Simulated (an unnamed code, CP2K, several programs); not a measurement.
Energy against volume for an 8-atom cell of Cs₃VSe₄ (I-43m) from a materials database, at fixed shape and fractional coordinates, computed by several methods (PBE and r2SCAN, where shown, with plane waves in the unnamed code); the cell shown is that of r2SCAN. With free coordinates or axes held, a curve is too stiff, and on another method's shape its minimum isn't the method's own volume. It is cubic, I-43m (No. 217); conventional cell a = 8.611 Å, 39.90 Å³ an atom. Around Cs lie 4 Se at 3.52 Å; around V lie 4 Se at 2.29 Å; around Se lie 1 V at 2.29 Å and 3 Cs at 3.52 Å. Spin-unpolarised throughout; all numbers are computed. Energies count from each curve's lowest point; fits are third-order Birch-Murnaghan.

```cif
data_structure
_symmetry_space_group_name_H-M 'P 1'
_symmetry_Int_Tables_number 1
_cell_length_a 7.4570
_cell_length_b 7.4570
_cell_length_c 7.4570
_cell_angle_alpha 109.471
_cell_angle_beta 109.471
_cell_angle_gamma 109.471
_cell_volume 319.21
loop_
_atom_site_label
_atom_site_type_symbol
_atom_site_fract_x
_atom_site_fract_y
_atom_site_fract_z
_atom_site_occupancy
Cs1 Cs 0.50000 0.50000 0.00000 1
Cs2 Cs 0.00000 0.50000 0.50000 1
Cs3 Cs 0.50000 0.00000 0.50000 1
V1 V 0.00000 0.00000 0.00000 1
Se1 Se 0.30670 0.00000 0.00000 1
Se2 Se 0.00000 0.00000 0.30670 1
Se3 Se 0.69330 0.69330 0.69330 1
Se4 Se 0.00000 0.30670 0.00000 1
```

PBE/DZVP (CP2K), on the shape of the cell shown:
```
V (Å³/atom)  E (meV/atom)
     35.113         97.58
     37.507         31.02
     39.901          1.84
     42.295          0.00
     44.689         18.14
```
V₀ = 41.26 Å³ an atom and B₀ = 26 GPa.

Q: r2SCAN, on the shape of its own relaxed cell, gives
```tsv
V (Å³/atom)	E (meV/atom)
37.507	14.52
38.704	3.50
39.901	0.00
41.098	2.91
42.295	11.27
```
What equilibrium volume and bulk modulus follow?

A: V₀ = 39.92 Å³ an atom and B₀ = 28 GPa.

PBE/SZV (CP2K), on the shape of the cell shown:
```tsv
V (Å³/atom)	E (meV/atom)
35.113	198.83
37.507	91.68
39.901	30.52
42.295	2.96
44.689	0.00
```
The lowest point is an end point, so the minimum isn't bracketed.

light PBE (260 eV, its own mesh), on the shape of the cell shown:
```
V (Å³/atom)  E (meV/atom)
     36.709         51.11
     38.305         15.23
     39.901          0.00
     41.497          0.73
     43.093          8.93
     44.689         23.66
```
The points scatter about a smooth fit, as a low cutoff and a light mesh can make them, so no fit is quoted.

Q: PBE, on the shape of its own relaxed cell, gives

| V (Å³/atom) | E (meV/atom) |
| --- | --- |
| 38.792 | 12.96 |
| 40.030 | 3.06 |
| 41.268 | 0.00 |
| 42.506 | 2.76 |
| 43.744 | 10.48 |

What equilibrium volume and bulk modulus follow?

A: V₀ = 41.27 Å³ an atom and B₀ = 25 GPa.

Wall time of the runs with 8 atoms in the input, where recorded: PBE single point in the unnamed code (11 runs), 1.3 to 7.7 s each; r2SCAN single point in the unnamed code (5 runs), 16 to 19 s each. They ran on 2 threads of Arm Neoverse V1. The hosts were shared with other jobs. The unnamed code was a development build.
